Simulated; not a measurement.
**GaN: rattled cells**

Aim: for GaN, see what random moves of the atoms cost.

Computed with an electronic-structure code (DFT PBE, scalar-relativistic, plane waves, PAW, unless a step's input says otherwise).

### 1 The starting structure

Symmetry: F-43m, No. 216, cubic system. Conventional cell: a = 4.507 Å, b = 4.507 Å, c = 4.507 Å, α = 90.00°, β = 90.00°, γ = 90.00°. Ga (site symmetry -43m) has 4 N at 1.95 Å in its first shell of neighbours. Around N (site symmetry -43m) lie 4 Ga at 1.95 Å.

Structure file:

```cif
data_structure
_symmetry_space_group_name_H-M 'P 1'
_symmetry_Int_Tables_number 1
_cell_length_a 4.5070
_cell_length_b 4.5070
_cell_length_c 4.5070
_cell_angle_alpha 90.000
_cell_angle_beta 90.000
_cell_angle_gamma 90.000
_cell_volume 91.55
loop_
_atom_site_label
_atom_site_type_symbol
_atom_site_fract_x
_atom_site_fract_y
_atom_site_fract_z
_atom_site_occupancy
Ga1 Ga 0.00000 0.50000 0.50000 1
Ga2 Ga 0.50000 0.00000 0.50000 1
Ga3 Ga 0.50000 0.50000 0.00000 1
Ga4 Ga 0.00000 0.00000 0.00000 1
N1 N 0.75000 0.75000 0.75000 1
N2 N 0.25000 0.25000 0.75000 1
N3 N 0.25000 0.75000 0.25000 1
N4 N 0.75000 0.25000 0.25000 1
```

It goes back to an entry of the Materials Project.

The cell is taken as given, not relaxed at this level.

### 2 Zero of energy

The cell is repeated 4 times, 8 atoms in all. The reference gives a free energy of -16671.5925 eV, pressure 5.03 GPa, largest force 0.000 eV/Å and gap on the mesh 1.72 eV. It was computed beforehand with the settings of the runs below.

### 3 The scan: rattled cells

All atoms are moved at random with no net shift, in some cells together with a random strain.

### 4 Point rms move = 0.095 Å

input.yaml reads:

```yaml
crystal:
  lattice:
    - [4.5507673433, 0.0014345211, 0.0353066178]
    - [-0.0014345211, -4.6021388875, 0.0918053315]
    - [-0.0353066178, 0.0918053315, -4.4629778977]
  atoms:
    - { symbol: Ga, position: [0.007094885, 0.5011698914, 0.4982578712] }
    - { symbol: Ga, position: [0.4677580168, -0.0014040831, 0.4832419164] }
    - { symbol: Ga, position: [0.5187825363, 0.4915677648, 0.009468531] }
    - { symbol: Ga, position: [0.0170959733, 0.017185786, 0.0112650132] }
    - { symbol: "N", position: [0.7351461615, 0.7412563267, 0.7552691229] }
    - { symbol: "N", position: [0.2355106587, 0.2555057738, 0.7430431651] }
    - { symbol: "N", position: [0.2533873642, 0.7431799375, 0.245182484] }
    - { symbol: "N", position: [0.7652244042, 0.2515386029, 0.2542718962] }
basis:
  ecutwfc: 420
kpoints:
  mp_grid: { grid: [6, 6, 6] }
hamiltonian:
  xc: pbe
scf:
  occupations: { method: gaussian, width: 0.05 }
output:
  forces: true
  stress: true
  eigenvalues: true
```

Started as:

```
$ dft run input.yaml --threads 2 --pin off --max-ram 5120MiB --backend cpu --events-out ev --progress --plain --runs-dir out
```

The log of the run (excerpt; [...] marks lines left out):

```text
Warning: RAYON_NUM_THREADS=2 ignored (pool sized by the plan → 2); use --threads N
[...]
Pseudopotentials: kind: paw
Pseudopotential: Ga, paw, valence charge 13, recommended cutoff 420 eV (normal), Ga.paw
Pseudopotential: N, paw, valence charge 5, recommended cutoff 420 eV (normal), N.paw
Functional definition: PBE
[...]
Crystal: 8 atoms, lattice volume = 93.425 Å³
Basis set: ecut = 420 eV, 1831 PW (Γ), exchange–correlation on 64×64×60 points (8 copies of the dense FFT grid, shifted against one another)
Bands: 44, of which v1, the nominal top of the filled ones, is band 36 counted from 1 (35 counted from 0)
Symmetry: 1 space group operations
Space group: P1 (ITA 1), of the structure as read, at distance tolerance 4.5e-5 Å
k-points: 112 of 216 (time reversal used)
[...]
SCF iter   1: F=—  HF=-16670.890234 eV  |F-HF|=—  |Δ(HF+E_count)|=         —  Δρ=1.19e-3  dr2=1.05e-3  ethr=1.77e-3  ⟨swp⟩=6.3  Hψ=18162  notcnv=0  defer=8
[...]
SCF iter   6: F=-16670.890971 eV  HF=-16670.890971 eV  |F-HF|=4.72e-8  |Δ(HF+E_count)|=   2.95e-7  Δρ=1.05e-5  dr2=8.39e-8  ethr=1.39e-10  ⟨swp⟩=6.2  Hψ=23732  notcnv=0
[...]
SCF converged after 6 iterations
Free energy (F): -16670.890971 eV
[...]
E sigma→0 (E₀):  -16670.890971 eV
Fermi energy:    10.153672 eV
[...]
--- Forces (eV/Å), atoms counted from 1 ---
  atom   1  Ga    -0.85205783    -1.21977907    -0.83395324
  atom   2  Ga     2.77505858    -0.51258891    -1.92564104
  atom   3  Ga    -0.36885397    -0.31752548     0.98099244
  atom   4  Ga    -1.20300824     1.60965367     1.37784292
  atom   5  N      0.81769776    -1.11330906     0.48537282
  atom   6  N      1.19120075     0.32517559    -0.68332950
  atom   7  N     -0.93653302     0.58821257     0.73445476
  atom   8  N     -1.42348482     0.64012509    -0.13573773
[...]
--- Stress (GPa, compression-positive) ---
        2.119867      -0.416193      -3.088005
       -0.416192       2.198859       6.471574
       -3.088006       6.471575       5.710115
  P = ⅓ Tr σ = 3.3429 GPa (33.429 kbar)
--- Band table (eV; the first three rows and the last of 112) ---
[...]
```

It took 16 s on 2 threads of Arm Neoverse V2, shared host; peak memory 0.55 GiB.

### 5 Point rms move = 0.059 Å

input.yaml reads:

```yaml
crystal:
  lattice:
    - [4.3601949451, 0.0747655325, -0.0590808407]
    - [-0.0747655325, -4.497683398, 0.0331351918]
    - [0.0590808407, 0.0331351918, -4.5114539301]
  atoms:
    - { symbol: Ga, position: [0.0113171041, 0.5057765119, 0.5104032597] }
    - { symbol: Ga, position: [0.4948541753, -0.0043713965, 0.5068324258] }
    - { symbol: Ga, position: [0.5059644746, 0.4948921002, -0.0017778878] }
    - { symbol: Ga, position: [0.0094472057, -0.0027227889, -0.0062217899] }
    - { symbol: "N", position: [0.73384504, 0.7439852321, 0.7515316992] }
    - { symbol: "N", position: [0.2534151387, 0.2539952374, 0.7541453467] }
    - { symbol: "N", position: [0.2479687795, 0.7657108642, 0.2407271122] }
    - { symbol: "N", position: [0.7431880819, 0.2427342394, 0.244359834] }
basis:
  ecutwfc: 420
kpoints:
  mp_grid: { grid: [6, 6, 6] }
hamiltonian:
  xc: pbe
scf:
  occupations: { method: gaussian, width: 0.05 }
output:
  forces: true
  stress: true
  eigenvalues: true
```

Started as:

```
$ dft run input.yaml --threads 2 --pin off --max-ram 5120MiB --backend cpu --events-out ev --progress --plain --runs-dir out
```

The log of the run (excerpt; [...] marks lines left out):

```text
Warning: RAYON_NUM_THREADS=2 ignored (pool sized by the plan → 2); use --threads N
[...]
[... 4 set-up lines as earlier in the session ...]
[...]
Crystal: 8 atoms, lattice volume = 88.428 Å³
Basis set: ecut = 420 eV, 1737 PW (Γ), exchange–correlation on 60×64×64 points (8 copies of the dense FFT grid, shifted against one another)
Bands: 44, of which v1, the nominal top of the filled ones, is band 36 counted from 1 (35 counted from 0)
[... 2 set-up lines as earlier in the session ...]
k-points: 112 of 216 (time reversal used)
[...]
SCF converged after 7 iterations
Free energy (F): -16671.036736 eV
[...]
E sigma→0 (E₀):  -16671.036736 eV
Fermi energy:    11.202176 eV
[...]
--- Forces (eV/Å), atoms counted from 1 ---
  atom   1  Ga    -0.86954655     0.50586684     1.08931074
  atom   2  Ga     0.62375319    -0.29929642     0.48278071
  atom   3  Ga    -0.31398725     0.17019951    -1.59001989
  atom   4  Ga    -1.36144984    -0.08378224    -0.57762538
  atom   5  N      1.42474798    -0.89797559     0.76060263
  atom   6  N     -0.41064104    -0.08582168     0.83511567
  atom   7  N      0.08277158     1.34426491    -0.48210185
  atom   8  N      0.82435486    -0.65345863    -0.51804963
[...]
--- Stress (GPa, compression-positive) ---
       15.066281      -6.417589       4.542598
       -6.417589      12.172004      -0.364464
        4.542598      -0.364464      11.598277
  P = ⅓ Tr σ = 12.9455 GPa (129.455 kbar)
--- Band table (eV; the first three rows and the last of 112) ---
[...]
```

Run time: 16 s. Hardware: 2 threads of Arm Neoverse V2, shared host; peak memory 0.54 GiB.

### 6 Point rms move = 0.273 Å

input.yaml reads:

```yaml
crystal:
  lattice:
    - [4.6468704961, 0.0930015904, -0.0258510721]
    - [-0.0930015904, -4.5503054735, 0.0458267243]
    - [0.0258510721, 0.0458267243, -4.6762299854]
  atoms:
    - { symbol: Ga, position: [-0.0521239554, 0.530715975, 0.4973089539] }
    - { symbol: Ga, position: [0.5596683107, 0.0097361648, 0.5453224158] }
    - { symbol: Ga, position: [0.457106609, 0.5055824467, -0.0444963015] }
    - { symbol: Ga, position: [-0.0238691792, -0.0053560209, 0.0483976167] }
    - { symbol: "N", position: [0.7875782687, 0.7136970838, 0.7596455294] }
    - { symbol: "N", position: [0.2597864051, 0.1886260462, 0.6965970302] }
    - { symbol: "N", position: [0.2489837216, 0.7781067206, 0.2782892326] }
    - { symbol: "N", position: [0.7628698195, 0.2788915838, 0.2189355229] }
basis:
  ecutwfc: 420
kpoints:
  mp_grid: { grid: [6, 6, 6] }
hamiltonian:
  xc: pbe
scf:
  occupations: { method: gaussian, width: 0.05 }
output:
  forces: true
  stress: true
  eigenvalues: true
```

Started as:

```
$ dft run input.yaml --threads 2 --pin off --max-ram 5120MiB --backend cpu --events-out ev --progress --plain --runs-dir out
```

The log of the run (excerpt; [...] marks lines left out):

```text
[...]
SCF converged after 7 iterations
Free energy (F): -16667.609938 eV
[...]
E sigma→0 (E₀):  -16667.609938 eV
Fermi energy:    9.146494 eV
[...]
--- Forces (eV/Å), atoms counted from 1 ---
  atom   1  Ga     5.74422687     3.67792764     5.03576868
  atom   2  Ga    -0.30065438     1.08796268     2.91107750
  atom   3  Ga    -0.41026676     0.80578214    -1.64275414
  atom   4  Ga     2.95252368     0.57808261     1.73404492
  atom   5  N     -4.28098304    -4.34319461    -4.63297533
  atom   6  N     -2.29321929    -3.37983293    -3.47885188
  atom   7  N      0.48578613     1.45881859     1.31102468
  atom   8  N     -1.89742883     0.11446897    -1.23732633
[...]
--- Stress (GPa, compression-positive) ---
       -1.125868       4.035431       9.822883
        4.035432       3.673624       9.260600
        9.822883       9.260600       1.550904
  P = ⅓ Tr σ = 1.3662 GPa (13.662 kbar)
--- Band table (eV; the first three rows and the last of 112) ---
[...]
```

Run time: 19 s. Hardware: 2 threads of Arm Neoverse V2, shared host; peak memory 0.57 GiB.

### 7 Point rms move = 0.048 Å

input.yaml reads:

```yaml
crystal:
  lattice:
    - [4.5320751303, -0.0127231485, 0.1296913693]
    - [0.0127231485, -4.3853202971, -0.0595046006]
    - [-0.1296913693, -0.0595046006, -4.5618400002]
  atoms:
    - { symbol: Ga, position: [-0.010126761, 0.4977854551, 0.4948196731] }
    - { symbol: Ga, position: [0.4965548256, -0.0060810112, 0.5011282694] }
    - { symbol: Ga, position: [0.4962990657, 0.5031819876, 0.0033074852] }
    - { symbol: Ga, position: [0.0149800003, 0.0062150776, -0.0048905065] }
    - { symbol: "N", position: [0.7599563628, 0.749503516, 0.7522662936] }
    - { symbol: "N", position: [0.2495311912, 0.2472837442, 0.7548344217] }
    - { symbol: "N", position: [0.2391917059, 0.7590723949, 0.2516189436] }
    - { symbol: "N", position: [0.7536136094, 0.2430388358, 0.2469154198] }
basis:
  ecutwfc: 420
kpoints:
  mp_grid: { grid: [6, 6, 6] }
hamiltonian:
  xc: pbe
scf:
  occupations: { method: gaussian, width: 0.05 }
output:
  forces: true
  stress: true
  eigenvalues: true
```

Started as:

```
$ dft run input.yaml --threads 2 --pin off --max-ram 5120MiB --backend cpu --events-out ev --progress --plain --runs-dir out
```

The log of the run (excerpt; [...] marks lines left out):

```text
[...]
SCF converged after 6 iterations
Free energy (F): -16671.159387 eV
[...]
E sigma→0 (E₀):  -16671.159387 eV
Fermi energy:    10.732705 eV
[...]
--- Forces (eV/Å), atoms counted from 1 ---
  atom   1  Ga     0.31704617    -0.40424467    -0.32348360
  atom   2  Ga     0.31178319    -0.72622001    -0.10093354
  atom   3  Ga     0.21838801    -0.42025797     0.14335564
  atom   4  Ga    -1.71868512    -0.35260634     0.14648188
  atom   5  N     -0.51372896     0.43828172    -0.09833107
  atom   6  N      0.66559803    -0.38348879     0.83124122
  atom   7  N      1.12121772     1.59021708    -0.51891271
  atom   8  N     -0.40164077     0.25828800    -0.07940311
[...]
--- Stress (GPa, compression-positive) ---
        7.215955       0.546184     -10.669080
        0.546184      10.754649      -5.353356
      -10.669080      -5.353356       7.009463
  P = ⅓ Tr σ = 8.3267 GPa (83.267 kbar)
--- Band table (eV; the first three rows and the last of 112) ---
[...]
```

Run time: 15 s. Hardware: 2 threads of Arm Neoverse V2, shared host; peak memory 0.55 GiB.

### 8 rms move = 0.102 Å

input.yaml reads:

```yaml
crystal:
  lattice:
    - [4.5525948921, -0.0082052547, 0.0029495304]
    - [0.0082052547, -4.45660616, -0.0293635798]
    - [-0.0029495304, -0.0293635798, -4.5521312141]
  atoms:
    - { symbol: Ga, position: [-0.0018184326, 0.4937681904, 0.5046260254] }
    - { symbol: Ga, position: [0.47902715, -0.0029814035, 0.4893949688] }
    - { symbol: Ga, position: [0.5189874905, 0.4795958304, -0.0062648017] }
    - { symbol: Ga, position: [-0.0012098514, 0.02640142, -0.0033629216] }
    - { symbol: "N", position: [0.7556893414, 0.7335385858, 0.7318365142] }
    - { symbol: "N", position: [0.2364618076, 0.2561614409, 0.7571834434] }
    - { symbol: "N", position: [0.271152473, 0.7619791372, 0.2678984571] }
    - { symbol: "N", position: [0.7417100213, 0.2515367988, 0.2586883145] }
basis:
  ecutwfc: 420
kpoints:
  mp_grid: { grid: [6, 6, 6] }
hamiltonian:
  xc: pbe
scf:
  occupations: { method: gaussian, width: 0.05 }
output:
  forces: true
  stress: true
  eigenvalues: true
```

Started as:

```
$ dft run input.yaml --threads 2 --pin off --max-ram 5120MiB --backend cpu --events-out ev --progress --plain --runs-dir out
```

The log of the run (excerpt; [...] marks lines left out):

```text
Warning: RAYON_NUM_THREADS=2 ignored (pool sized by the plan → 2); use --threads N
[...]
[... 4 set-up lines as earlier in the session ...]
[...]
Crystal: 8 atoms, lattice volume = 92.354 Å³
Basis set: ecut = 420 eV, 1815 PW (Γ), exchange–correlation on 64×60×64 points (8 copies of the dense FFT grid, shifted against one another)
Bands: 44, of which v1, the nominal top of the filled ones, is band 36 counted from 1 (35 counted from 0)
[... 2 set-up lines as earlier in the session ...]
k-points: 112 of 216 (time reversal used)
[...]
SCF iter   7: F=-16670.583924 eV  HF=-16670.583924 eV  |F-HF|=2.28e-9  |Δ(HF+E_count)|=   4.23e-8  Δρ=3.96e-6  dr2=1.59e-8  ethr=1.39e-10  ⟨swp⟩=6.6  Hψ=18779  notcnv=0
[...]
SCF converged after 7 iterations
Free energy (F): -16670.583924 eV
[...]
E sigma→0 (E₀):  -16670.583924 eV
Fermi energy:    10.372493 eV
[...]
--- Forces (eV/Å), atoms counted from 1 ---
  atom   1  Ga     0.58276798    -0.93483141     1.26048755
  atom   2  Ga     2.29365684    -1.17695035    -2.51214450
  atom   3  Ga    -1.21483452    -2.09608106     0.09924092
  atom   4  Ga    -0.54873113     2.75308238    -0.93044764
  atom   5  N     -0.74552931    -1.75880794    -1.59782028
  atom   6  N      1.65508077     0.09718005     0.53363609
  atom   7  N     -2.87991666     2.53287388     3.17894705
  atom   8  N      0.85751996     0.58353190    -0.03189428
[...]
--- Stress (GPa, compression-positive) ---
        6.875686      -1.870458      -2.200716
       -1.870458       8.740381      -0.500849
       -2.200716      -0.500849       7.136496
  P = ⅓ Tr σ = 7.5842 GPa (75.842 kbar)
--- Band table (eV; the first three rows and the last of 112) ---
[...]
```

It took 16 s on 2 threads of Arm Neoverse V2, shared host; peak memory 0.55 GiB.

### 9 Point rms move = 0.296 Å

input.yaml reads:

```yaml
crystal:
  lattice:
    - [4.507001215, 0.0, 0.0]
    - [0.0, -4.507001215, 0.0]
    - [0.0, 0.0, -4.507001215]
  atoms:
    - { symbol: Ga, position: [-0.0448315734, 0.5457825765, 0.4929099998] }
    - { symbol: Ga, position: [0.5606605187, 0.0022892481, 0.5766078746] }
    - { symbol: Ga, position: [0.5513117104, 0.5155025047, -0.0151358256] }
    - { symbol: Ga, position: [0.0023884803, -0.0368149468, 0.0349037068] }
    - { symbol: "N", position: [0.7820876845, 0.7403326541, 0.7568788718] }
    - { symbol: "N", position: [0.254787779, 0.2096666956, 0.7120160387] }
    - { symbol: "N", position: [0.1628860678, 0.7817895357, 0.2232052748] }
    - { symbol: "N", position: [0.7307093328, 0.2414517322, 0.218614059] }
basis:
  ecutwfc: 420
kpoints:
  mp_grid: { grid: [6, 6, 6] }
hamiltonian:
  xc: pbe
scf:
  occupations: { method: gaussian, width: 0.05 }
output:
  forces: true
  stress: true
  eigenvalues: true
```

Started as:

```
$ dft run input.yaml --threads 2 --pin off --max-ram 5120MiB --backend cpu --events-out ev --progress --plain --runs-dir out
```

The log of the run (excerpt; [...] marks lines left out):

```text
Warning: RAYON_NUM_THREADS=2 ignored (pool sized by the plan → 2); use --threads N
[...]
[... 4 set-up lines as earlier in the session ...]
[...]
Crystal: 8 atoms, lattice volume = 91.551 Å³
Basis set: ecut = 420 eV, 1791 PW (Γ), exchange–correlation on 64×64×64 points (8 copies of the dense FFT grid, shifted against one another)
Bands: 44, of which v1, the nominal top of the filled ones, is band 36 counted from 1 (35 counted from 0)
[... 2 set-up lines as earlier in the session ...]
k-points: 112 of 216 (time reversal used)
[...]
SCF converged after 8 iterations
Free energy (F): -16661.157567 eV
[...]
E sigma→0 (E₀):  -16661.157567 eV
Fermi energy:    10.519835 eV
[...]
--- Forces (eV/Å), atoms counted from 1 ---
  atom   1  Ga     5.45846496     6.15304687     4.54168677
  atom   2  Ga    -2.75361421    -2.89093579     4.53856592
  atom   3  Ga    -5.69066813     2.34656388    -1.27677995
  atom   4  Ga   -12.57203718   -20.52317145    18.22567388
  atom   5  N     -1.80906682    -1.72175876    -2.47924616
  atom   6  N     -1.77081041    -3.00158592    -2.04656299
  atom   7  N     18.55987549    19.34581471   -18.82045093
  atom   8  N      0.57788639     0.29200726    -2.68289164
[...]
--- Stress (GPa, compression-positive) ---
       35.465731      29.666951     -19.946507
       29.666951      45.119571     -25.112778
      -19.946508     -25.112779      51.381686
  P = ⅓ Tr σ = 43.9890 GPa (439.890 kbar)
--- Band table (eV; the first three rows and the last of 112) ---
[...]
```

Wall time 21 s (2 threads of Arm Neoverse V2, shared host); peak memory 0.56 GiB.

### 10 rms move = 0.171 Å

input.yaml reads:

```yaml
crystal:
  lattice:
    - [4.8875616795, 0.1770183773, 0.0469133609]
    - [-0.1770183773, -4.6368526344, 0.0073068861]
    - [-0.0469133609, 0.0073068861, -4.5323076302]
  atoms:
    - { symbol: Ga, position: [-0.0285503852, 0.4627104054, 0.478801219] }
    - { symbol: Ga, position: [0.515901044, -0.0124351355, 0.5273079506] }
    - { symbol: Ga, position: [0.5133667808, 0.4699746931, 0.0062094703] }
    - { symbol: Ga, position: [0.0035291342, 0.0017466973, -0.0003750395] }
    - { symbol: "N", position: [0.7624770782, 0.79033868, 0.7556720913] }
    - { symbol: "N", position: [0.2489118567, 0.2265883169, 0.7502602945] }
    - { symbol: "N", position: [0.2379802239, 0.7910324489, 0.2105140505] }
    - { symbol: "N", position: [0.7463842673, 0.2700438938, 0.2716099634] }
basis:
  ecutwfc: 420
kpoints:
  mp_grid: { grid: [6, 6, 6] }
hamiltonian:
  xc: pbe
scf:
  occupations: { method: gaussian, width: 0.05 }
output:
  forces: true
  stress: true
  eigenvalues: true
```

Started as:

```
$ dft run input.yaml --threads 2 --pin off --max-ram 5120MiB --backend cpu --events-out ev --progress --plain --runs-dir out
```

The log of the run (excerpt; [...] marks lines left out):

```text
[...]
SCF converged after 7 iterations
Free energy (F): -16668.301603 eV
[...]
E sigma→0 (E₀):  -16668.301603 eV
Fermi energy:    8.633800 eV
[...]
--- Forces (eV/Å), atoms counted from 1 ---
  atom   1  Ga     6.34245426    -5.55669264    -4.30115524
  atom   2  Ga    -2.33591936    -0.21778220     1.63382721
  atom   3  Ga    -1.40407488    -2.07757288     0.74527318
  atom   4  Ga     0.09442735    -0.88228638    -0.30904488
  atom   5  N     -1.17163936     3.28595867     0.44819274
  atom   6  N      0.54425824    -1.76899721     0.69089887
  atom   7  N      2.10560391     3.00107696    -2.97690794
  atom   8  N     -4.17509433     4.21630767     4.06890422
[...]
--- Stress (GPa, compression-positive) ---
       -3.746522     -11.196709     -10.635301
      -11.196709      -2.409406       4.092332
      -10.635301       4.092333       2.127629
  P = ⅓ Tr σ = -1.3428 GPa (-13.428 kbar)
--- Band table (eV; the first three rows and the last of 112) ---
[...]
```

It took 20 s on 2 threads of Arm Neoverse V2, shared host; peak memory 0.59 GiB.

### 11 The scan collected

All points in order; energies are free energies above the reference cell:

```
rms move (Å)  ΔE (meV/atom)  largest force (eV/Å)  shortest distance (Å)  pressure (GPa)  gap on the mesh (eV)
       0.000            0.0                  0.00                   1.95             5.0                  1.72
       0.048           54.1                  2.01                   1.83             8.3                  1.56
       0.059           69.5                  1.85                   1.84            12.9                  1.62
       0.095           87.7                  3.42                   1.82             3.3                  1.15
       0.102          126.1                  4.98                   1.74             7.6                  1.42
       0.171          411.4                  9.47                   1.64            -1.3                  0.42
       0.273          497.8                  8.48                   1.66             1.4                  0.45
       0.296         1304.4                 32.76                   1.38            44.0                  0.54
```

### 12 Outcome

```
      quantity                                      value
costliest cell  1304.4 meV/atom at an rms move of 0.296 Å
```

What this shows: The cost runs from 54.1 to 1304.4 meV/atom. Energy over the square of the rms move lies between 6.7 and 23.3 eV/Å² per atom; a harmonic solid under isotropic random moves would keep it roughly constant, while strain and close contacts change it. The gap on the mesh stays between 0.42 and 1.72 eV. Where forces pass 15 eV/Å atoms stand far too close, the PAW spheres overlap strongly and those numbers are rough.
